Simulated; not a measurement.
**BN: relaxing cell and atoms and phonons**

The task, for BN: 2 runs in a chain (relaxing cell and atoms and phonons).

Method: DFT PBE+D3(BJ), scalar-relativistic, plane waves, PAW.

**What was measured.**

From “Distinguishing different stackings in layered materials via luminescence spectroscopy”, 2023, arxiv:2305.17554, for a powder of BN: Raman line 1366 cm⁻¹.

How close the calculation comes is told below.

## Step 1: The structure to begin with

Symmetry: R3m, No. 160, trigonal system. The conventional cell has a = 2.502 Å, b = 2.502 Å, c = 10.119 Å, α = 90.00°, β = 90.00°, γ = 120.00°. B (site symmetry 3m) has 3 N at 1.44 Å as nearest neighbours. N (site symmetry 3m) has 3 B at 1.44 Å as nearest neighbours.

Coordinates:

```cif
data_structure
_symmetry_space_group_name_H-M 'P 1'
_symmetry_Int_Tables_number 1
_cell_length_a 3.6693
_cell_length_b 3.6693
_cell_length_c 3.6693
_cell_angle_alpha 39.872
_cell_angle_beta 39.872
_cell_angle_gamma 39.872
_cell_volume 18.29
loop_
_atom_site_label
_atom_site_type_symbol
_atom_site_fract_x
_atom_site_fract_y
_atom_site_fract_z
_atom_site_occupancy
B1 B 0.99967 0.99967 0.99967 1
N1 N 0.33276 0.33276 0.33276 1
```

The structure rests on an entry of the Materials Project (structure only); cell or positions may have been set otherwise for this series.

## Step 2: Relaxing cell and atoms: BN, no spin

Contents of input.yaml:

```yaml
crystal:
  lattice:
    - [1.2511217832, 0.7223354983, 3.3729344033]
    - [-1.2511217832, 0.7223354983, 3.3729344033]
    - [0.0, -1.4446709967, 3.3729344033]
  atoms:
    - { symbol: B, position: [0.9996712, 0.9996712, 0.9996712] }
    - { symbol: "N", position: [0.3327618, 0.3327618, 0.3327618] }
scf:
  occupations: { method: fixed }
output:
  forces: true
  stress: true
hamiltonian:
  xc: pbe
  dispersion: d3bj
kpoints:
  mp_grid: { grid: [12, 12, 12] }
relax:
  f_tol: 0.002
  cell: { stress_tol: 0.02 }
```

Launch:

```
$ dft run input.yaml --threads 1 --pin off --max-ram 8192MiB --backend cpu --events-out ev --progress --plain --runs-dir out
```

Output:

```text
basis.fft_grid_basis auto: the FFT boxes are laid along the combinations [[1, 0, -1], [0, 1, -1], [0, 0, 1]] of the cell's own vectors, 2.502, 2.502 and 3.669 Å long. The dense box has 18×18×25 points. Along the cell's own vectors, as sized, it would have 25×25×25, 1.93 times as many. Of the 6 symmetry operations that the crystal satisfies within crystal.symmetry.tolerance (time reversal apart; of a slab, those that keep its plane) the dense box along the cell's own vectors carries 6, and the one as laid loses 4 of those. basis.fft_grid_basis: typed keeps the cell's own vectors: state it where this run's energies or levels are differenced outside the engine with another run's, or held beside a run that keeps those vectors.
Engine: dft, x86_64-unknown-linux-gnu
Pseudopotentials: kind: paw
Pseudopotential: B, paw, valence charge 3, recommended cutoff 420 eV (normal), B.paw
Pseudopotential: N, paw, valence charge 5, recommended cutoff 420 eV (normal), N.paw
Functional definition: PBE
  parameter kappa = 0.804
  parameter beta = 0.06672455060314922
  exchange = pbe_x(kappa = kappa, mu = beta*pi^2/3)
  correlation = pbe_c(beta = beta)
Crystal: 2 atoms, lattice volume = 18.289 Å³
Basis set: ecut = 420 eV, 359 PW (Γ), FFT grids on a1−a3, a2−a3, a3, exchange–correlation on 36×36×50 points (8 copies of the dense FFT grid, shifted against one another)
Bands: 8, of which v1, the nominal top of the filled ones, is band 4 counted from 1 (3 counted from 0)
Symmetry: 6 space group operations
Space group: R3m (ITA 160), of the structure as read, at distance tolerance 2.6e-5 Å
k-points: 189 of 1728 (time reversal used)
Non-local potential: B, projectors of the file, l = 0: 2, l = 1: 2, l = 2: 1
Non-local potential: N, projectors of the file, l = 0: 2, l = 1: 2, l = 2: 1
PAW form: soft (Blöchl's): semilocal exchange-correlation on the pseudo side does not see the compensation charge
PAW one-centre angular grid: B, 110 points (default); XC on 64 Gauss nodes
PAW one-centre angular grid: N, 110 points (default); XC on 64 Gauss nodes
Initial density: superposition of atomic densities (neutral atoms: chi_scale 0, normalization atom), corrected by the library's trained network
Initial wavefunctions: pseudopotential atomic-orbital guess
Functional: x = pbe(κ = 0.804, μ = 0.2195149727645171), c = pbe(β = 0.06672455060314922)
SCF iter   1: F=—  HF=-542.684564 eV  |F-HF|=—  |Δ(HF+E_count)|=         —  Δρ=1.67e-3  dr2=1.82e-4  ethr=1.77e-3  ⟨swp⟩=4.0  Hψ=8573  notcnv=0  defer=300
preconditioner: auto → none  [insulator: Δε(μ)=4.278 eV  Ē_g=18.584 eV  n_scr=2 (ndim 8)  ℏωp=24.6 eV  f_vac=0.007  ε∞_Penn≈2.7]
SCF iter   2: F=—  HF=-542.685480 eV  |F-HF|=—  |Δ(HF+E_count)|=   9.17e-4  Δρ=8.59e-4  dr2=3.06e-5  ethr=2.27e-6  ⟨swp⟩=2.0  Hψ=4165  notcnv=0  defer=371
SCF iter   3: F=—  HF=-542.685649 eV  |F-HF|=—  |Δ(HF+E_count)|=   1.68e-4  Δρ=4.24e-4  dr2=6.53e-6  ethr=3.83e-7  ⟨swp⟩=2.0  Hψ=2408  notcnv=0  defer=321
SCF iter   4: F=—  HF=-542.685704 eV  |F-HF|=—  |Δ(HF+E_count)|=   5.48e-5  Δρ=4.04e-5  dr2=1.50e-7  ethr=8.16e-8  ⟨swp⟩=2.0  Hψ=2609  notcnv=0  defer=378
iter 5 did not close the SCF: its close was put off for the readings that it lacked (scf_convergence_deferred on its scf_iter line)
SCF iter   5: F=-542.685704 eV  HF=-542.685704 eV  |F-HF|=2.86e-8  |Δ(HF+E_count)|=   1.44e-8  Δρ=1.56e-5  dr2=1.67e-8  ethr=1.88e-9  ⟨swp⟩=2.0  Hψ=2238  notcnv=0  defer=376
SCF iter   6: F=-542.685704 eV  HF=-542.685704 eV  |F-HF|=2.69e-10  |Δ(HF+E_count)|=   3.31e-8  Δρ=2.08e-6  dr2=3.87e-10  ethr=2.09e-10  ⟨swp⟩=2.1  Hψ=5249  notcnv=0
SCF 1 converged in 6 iterations: F = -542.685704 eV  dr2 = 3.87e-10
relax step   1: F+E_penalty+E_count = -542.68570362 eV  Δ(F+E_penalty+E_count) = +0.000e0 eV  max|allowed force component| = 3.142e-3 eV/Å  Δτ_max = 0.0000 Å  P = +0.945 GPa  Ω = 18.289 Å³  (6 SCF iters, dr2 threshold 1.00e-7 eV, accepted)
Crystal: 2 atoms, lattice volume = 18.119 Å³
Basis set: ecut = 420 eV, 353 PW (Γ), FFT grids on a1−a3, a2−a3, a3, exchange–correlation on 36×36×50 points (8 copies of the dense FFT grid, shifted against one another)
Initial density: handed on by an earlier stage of this run
Initial wavefunctions: those handed on with the density
iter 1 solved again at ethr=2.39e-6 eV; its pass at ethr=3.10e-3 eV (dr2=1.91e-4 eV) is discarded
SCF iter   1: F=—  HF=-542.687202 eV  |F-HF|=—  |Δ(HF+E_count)|=         —  Δρ=1.04e-3  dr2=2.07e-4  ethr=2.39e-6  ⟨swp⟩=2.0  Hψ=11501  notcnv=0  defer=170
automatic band count: iteration 1 solves 7 bands in place of 8: the levels show a gap, and the empty bands left out lie too high to hold charge; the band table lists the bands solved (type scf.n_extra_bands for more)
preconditioner: auto → none  [insulator: Δε(μ)=4.263 eV  Ē_g=17.273 eV  n_scr=2 (ndim 8)  ℏωp=24.7 eV  f_vac=0.000  ε∞_Penn≈3.0]
SCF iter   2: F=—  HF=-542.687225 eV  |F-HF|=—  |Δ(HF+E_count)|=   2.26e-5  Δρ=5.87e-4  dr2=3.76e-5  ethr=2.39e-6  ⟨swp⟩=2.9  Hψ=2258  notcnv=0  defer=179
SCF iter   3: F=—  HF=-542.687258 eV  |F-HF|=—  |Δ(HF+E_count)|=   3.28e-5  Δρ=2.51e-4  dr2=1.03e-5  ethr=4.69e-7  ⟨swp⟩=2.6  Hψ=2299  notcnv=0  defer=182
SCF iter   4: F=-542.687258 eV  HF=-542.687258 eV  |F-HF|=1.54e-7  |Δ(HF+E_count)|=   1.45e-8  Δρ=4.29e-5  dr2=1.50e-7  ethr=2.50e-9  ⟨swp⟩=3.5  Hψ=5498  notcnv=0
SCF 2 converged in 4 iterations: F = -542.687258 eV  dr2 = 1.50e-7
relax step   2: F+E_penalty+E_count = -542.68725809 eV  Δ(F+E_penalty+E_count) = -1.554e-3 eV  max|allowed force component| = 5.370e-3 eV/Å  Δτ_max = 0.0002 Å  P = +0.340 GPa  Ω = 18.119 Å³  energy of the carried Pulay correction = +6.301e-4 eV  (4 SCF iters, dr2 threshold 2.00e-7 eV, accepted)
Crystal: 2 atoms, lattice volume = 17.997 Å³
Basis set: ecut = 420 eV, 347 PW (Γ), FFT grids on a1−a3, a2−a3, a3, exchange–correlation on 36×36×50 points (8 copies of the dense FFT grid, shifted against one another)
iter 1 solved again at ethr=1.82e-6 eV; its pass at ethr=3.10e-3 eV (dr2=1.46e-4 eV) is discarded
SCF iter   1: F=—  HF=-542.687850 eV  |F-HF|=—  |Δ(HF+E_count)|=         —  Δρ=7.67e-4  dr2=1.13e-4  ethr=1.82e-6  ⟨swp⟩=2.3  Hψ=11222  notcnv=0  defer=176
automatic band count: iteration 1 solves 7 bands in place of 8: the levels show a gap, and the empty bands left out lie too high to hold charge; the band table lists the bands solved (type scf.n_extra_bands for more)
preconditioner: auto → none  [insulator: Δε(μ)=4.246 eV  Ē_g=17.278 eV  n_scr=2 (ndim 8)  ℏωp=24.8 eV  f_vac=0.000  ε∞_Penn≈3.1]
SCF iter   2: F=—  HF=-542.687874 eV  |F-HF|=—  |Δ(HF+E_count)|=   2.36e-5  Δρ=4.34e-4  dr2=2.05e-5  ethr=1.41e-6  ⟨swp⟩=2.8  Hψ=2053  notcnv=0  defer=176
SCF iter   3: F=—  HF=-542.687885 eV  |F-HF|=—  |Δ(HF+E_count)|=   1.08e-5  Δρ=1.83e-4  dr2=5.44e-6  ethr=2.56e-7  ⟨swp⟩=2.8  Hψ=2304  notcnv=0  defer=179
SCF iter   4: F=-542.687885 eV  HF=-542.687885 eV  |F-HF|=8.51e-8  |Δ(HF+E_count)|=   3.82e-7  Δρ=3.20e-5  dr2=8.49e-8  ethr=2.50e-9  ⟨swp⟩=3.1  Hψ=5326  notcnv=0
SCF 3 converged in 4 iterations: F = -542.687885 eV  dr2 = 8.49e-8
relax step   3: F+E_penalty+E_count = -542.68788526 eV  Δ(F+E_penalty+E_count) = -6.272e-4 eV  max|allowed force component| = 2.156e-3 eV/Å  Δτ_max = 0.0004 Å  P = -0.014 GPa  Ω = 17.997 Å³  energy of the carried Pulay correction = +1.083e-3 eV  (4 SCF iters, dr2 threshold 2.00e-7 eV, accepted)
[... 9 lines left out ...]
relax step   4: F+E_penalty+E_count = -542.68787514 eV  Δ(F+E_penalty+E_count) = +1.011e-5 eV  max|allowed force component| = 4.851e-4 eV/Å  Δτ_max = 0.0001 Å  P = -0.004 GPa  Ω = 18.000 Å³  energy of the carried Pulay correction = +1.073e-3 eV  (4 SCF iters, dr2 threshold 1.55e-9 eV, accepted)
[... 10 lines left out ...]
relax step   5: F+E_penalty+E_count = -542.68682448 eV  Δ(F+E_penalty+E_count) = +1.051e-3 eV  max|allowed force component| = 3.903e-4 eV/Å  Δτ_max = 0.0000 Å  P = -0.101 GPa  Ω = 18.000 Å³  stress off target by 1.35e-1 GPa  SCF on the basis re-selected at this cell (its energy is not comparable with the rows above)  (6 SCF iters)
[... 11 lines left out ...]
relax step   6: F+E_penalty+E_count = -542.68718380 eV  Δ(F+E_penalty+E_count) = -3.593e-4 eV  max|allowed force component| = 3.208e-4 eV/Å  Δτ_max = 0.0001 Å  P = +0.185 GPa  Ω = 17.915 Å³  energy of the carried Pulay correction = +3.390e-4 eV  (5 SCF iters, dr2 threshold 4.57e-8 eV, accepted)
[... 8 lines left out ...]
relax step   7: F+E_penalty+E_count = -542.68713555 eV  Δ(F+E_penalty+E_count) = +4.825e-5 eV  max|allowed force component| = 5.877e-5 eV/Å  Δτ_max = 0.0000 Å  P = +0.001 GPa  Ω = 17.931 Å³  energy of the carried Pulay correction = +2.829e-4 eV  (3 SCF iters, dr2 threshold 1.83e-7 eV, accepted)
[... 8 lines left out ...]
relax step   8: F+E_penalty+E_count = -542.68688740 eV  Δ(F+E_penalty+E_count) = +2.481e-4 eV  max|allowed force component| = 1.225e-5 eV/Å  Δτ_max = 0.0000 Å  P = -0.015 GPa  Ω = 17.931 Å³  stress off target by 3.16e-2 GPa  SCF on the basis re-selected at this cell (its energy is not comparable with the rows above)  (5 SCF iters)
[... 10 lines left out ...]
relax step   9: F+E_penalty+E_count = -542.68694308 eV  Δ(F+E_penalty+E_count) = -5.568e-5 eV  max|allowed force component| = 2.293e-5 eV/Å  Δτ_max = 0.0000 Å  P = -0.003 GPa  Ω = 17.917 Å³  energy of the carried Pulay correction = +5.419e-5 eV  (4 SCF iters, dr2 threshold 2.50e-9 eV, accepted)
iter 1 solved again at ethr=5.82e-8 eV; its pass at ethr=3.10e-3 eV (dr2=4.66e-6 eV) is discarded
SCF iter   1: F=—  HF=-542.686861 eV  |F-HF|=—  |Δ(HF+E_count)|=         —  Δρ=8.18e-6  dr2=2.88e-9  ethr=5.82e-8  ⟨swp⟩=3.3  Hψ=13110  notcnv=0  defer=337
preconditioner: auto → none  [insulator: Δε(μ)=4.237 eV  Ē_g=18.622 eV  n_scr=2 (ndim 8)  ℏωp=24.8 eV  f_vac=0.000  ε∞_Penn≈2.8]
SCF iter   2: F=—  HF=-542.686871 eV  |F-HF|=—  |Δ(HF+E_count)|=   9.40e-6  Δρ=3.76e-6  dr2=7.72e-10  ethr=3.61e-11  ⟨swp⟩=2.1  Hψ=2245  notcnv=0  defer=294
SCF iter   3: F=—  HF=-542.686871 eV  |F-HF|=—  |Δ(HF+E_count)|=   1.56e-9  Δρ=1.65e-6  dr2=1.81e-10  ethr=9.66e-12  ⟨swp⟩=2.3  Hψ=2204  notcnv=0  defer=294
SCF iter   4: F=-542.686871 eV  HF=-542.686871 eV  |F-HF|=6.14e-12  |Δ(HF+E_count)|=  1.92e-10  Δρ=1.99e-7  dr2=2.07e-12  ethr=1.00e-12  ⟨swp⟩=3.8  Hψ=6515  notcnv=0
SCF 10 converged in 4 iterations: F = -542.686871 eV  dr2 = 2.07e-12
relax step  10: F+E_penalty+E_count = -542.68687082 eV  Δ(F+E_penalty+E_count) = +7.226e-5 eV  max|allowed force component| = 6.514e-6 eV/Å  Δτ_max = 0.0000 Å  P = -0.005 GPa  Ω = 17.917 Å³  stress off target by 1.11e-2 GPa  SCF on the basis re-selected at this cell (its energy is not comparable with the rows above)  (4 SCF iters)
basis re-selected at this cell: Δ(F+E_penalty+E_count) = +7.226e-5 eV, ΔP = -0.002 GPa vs the last step (what re-selecting the basis moved, of the pressure what is left beyond the Pulay correction that the steps carried, after the strain that the cell walked since its last selection, with what the two solves' SCF thresholds leave and, on support functions, any second-order correction that the steps lacked; it is no measure of the basis error at this ecutwfc). This SCF's stress stands 1.11e-2 GPa from its target on what of the cell is left free (relax.cell.stress_tol is 2.00e-2 GPa) and its largest allowed force component is 6.51e-6 eV/Å (relax.f_tol is 2.00e-3 eV/Å): within both
SCF converged after 4 iterations
Free energy (F): -542.686871 eV
Harris-Foulkes:  -542.686871 eV  (|F-HF|=6.14e-12)
Internal energy: -542.686871 eV  (E = F + TS)
E sigma→0 (E₀):  -542.686871 eV
Fermi energy:    4.782989 eV
--- Per-component energies (eV) ---
  E_band       = -18.426572
  E_kinetic    = 183.324364
  E_local      = -342.188220  (includes V_loc(G=0)·N_el)
  E_nonlocal   = 57.801825
  E_hartree    = 109.923778
  E_xc         = -92.193944
  E_vxc        = -114.383875  (∫ρ·V_xc dr)
  E_paw        = -206.805257  (= ΣΔE_a)
  E_vpaw       = -22.828329  (= ΣTr[D̂ρ^β])
  E_aug_tail   = 0.000100  (compensation charges beyond the density's cutoff)
  E_ewald      = -252.264809
  E_disp       = -0.284707  (pairwise vdW)
  E_smearing   = -0.000000  (= −TS)
  E_closure    = -0.000000  (closes the sum)
  Σ components = -542.686871   (vs F -542.686871, Δ=0.00e0)
--- Forces (eV/Å), atoms counted from 1 ---
  atom   1  B     -0.00000000     0.00000000    -0.00000666
  atom   2  N      0.00000000    -0.00000000     0.00000637
  max |Σ_I F_I| component: 2.97e-7 eV/Å
--- Stress (GPa, compression-positive) ---
       -0.001856       0.000000       0.000000
        0.000000      -0.001856       0.000000
        0.000000       0.000000      -0.011068
  P = ⅓ Tr σ = -0.0049 GPa (-0.049 kbar)
--- Relaxed structure (7 steps of the walk, 7 accepted, 3 SCFs on fresh bases) ---
  F+E_penalty+E_count = -542.68687082 eV   max|allowed force component| = 6.514e-6 eV/Å   (the final SCF, on the basis selected at the relaxed cell)
  cell:  # Å, volume = 17.9174 Å³
    - [1.253057366788769, 0.7234530080092618, 3.29413723315448]
    - [-1.253057366788769, 0.7234530080092618, 3.29413723315448]
    - [4.1973386998901884e-34, -1.4469060160673557, 3.294137233143756]
  atoms:
    - { symbol: B, position: [0.9996978539084325, 0.9996978539084325, 0.9996978539084326] }
    - { symbol: N, position: [0.3327351460915675, 0.3327351460915675, 0.33273514609156757] }
```

Run time: 19 s. Hardware: 1 thread of Intel Xeon at 2.30GHz, shared host; peak memory 0.37 GiB.

Step by step:

```csv
step,E - E(step 1) (eV/cell),largest force component (eV/Å),pressure (GPa),volume (Å³)
1,0.0000,0.0031,0.95,18.29
2,-0.0016,0.0054,0.34,18.12
3,-0.0022,0.0022,-0.01,18.00
4,-0.0022,0.0005,0.00,18.00
5,-0.0011,0.0004,-0.10,18.00
6,-0.0015,0.0003,0.19,17.92
7,-0.0014,0.0001,0.00,17.93
8,-0.0012,0.0000,-0.01,17.93
9,-0.0012,0.0000,0.00,17.92
10,-0.0012,0.0000,0.00,17.92
```

Step 1 is the start. Steps 5, 8, 10 each repeat the geometry before them on a plane-wave basis chosen anew, so the energy can jump there without any move.

Lengths and angles in the start's conventional setting:

|  | before | after | change |
| --- | --- | --- | --- |
| a (Å) | 2.502 | 2.506 | +0.2 % |
| b (Å) | 2.502 | 2.506 | +0.2 % |
| c (Å) | 10.119 | 9.882 | -2.3 % |
| volume (Å³/atom) | 9.14 | 8.96 | -2.0 % |
| shortest distance (Å) | 1.445 | 1.447 | +0.2 % |
| space group (0.01 Å) | R3m | R3m | same |

The run keeps the 6 symmetry operations of the start, so it could not have lowered the symmetry.

(Continued in part 2 of 2.)
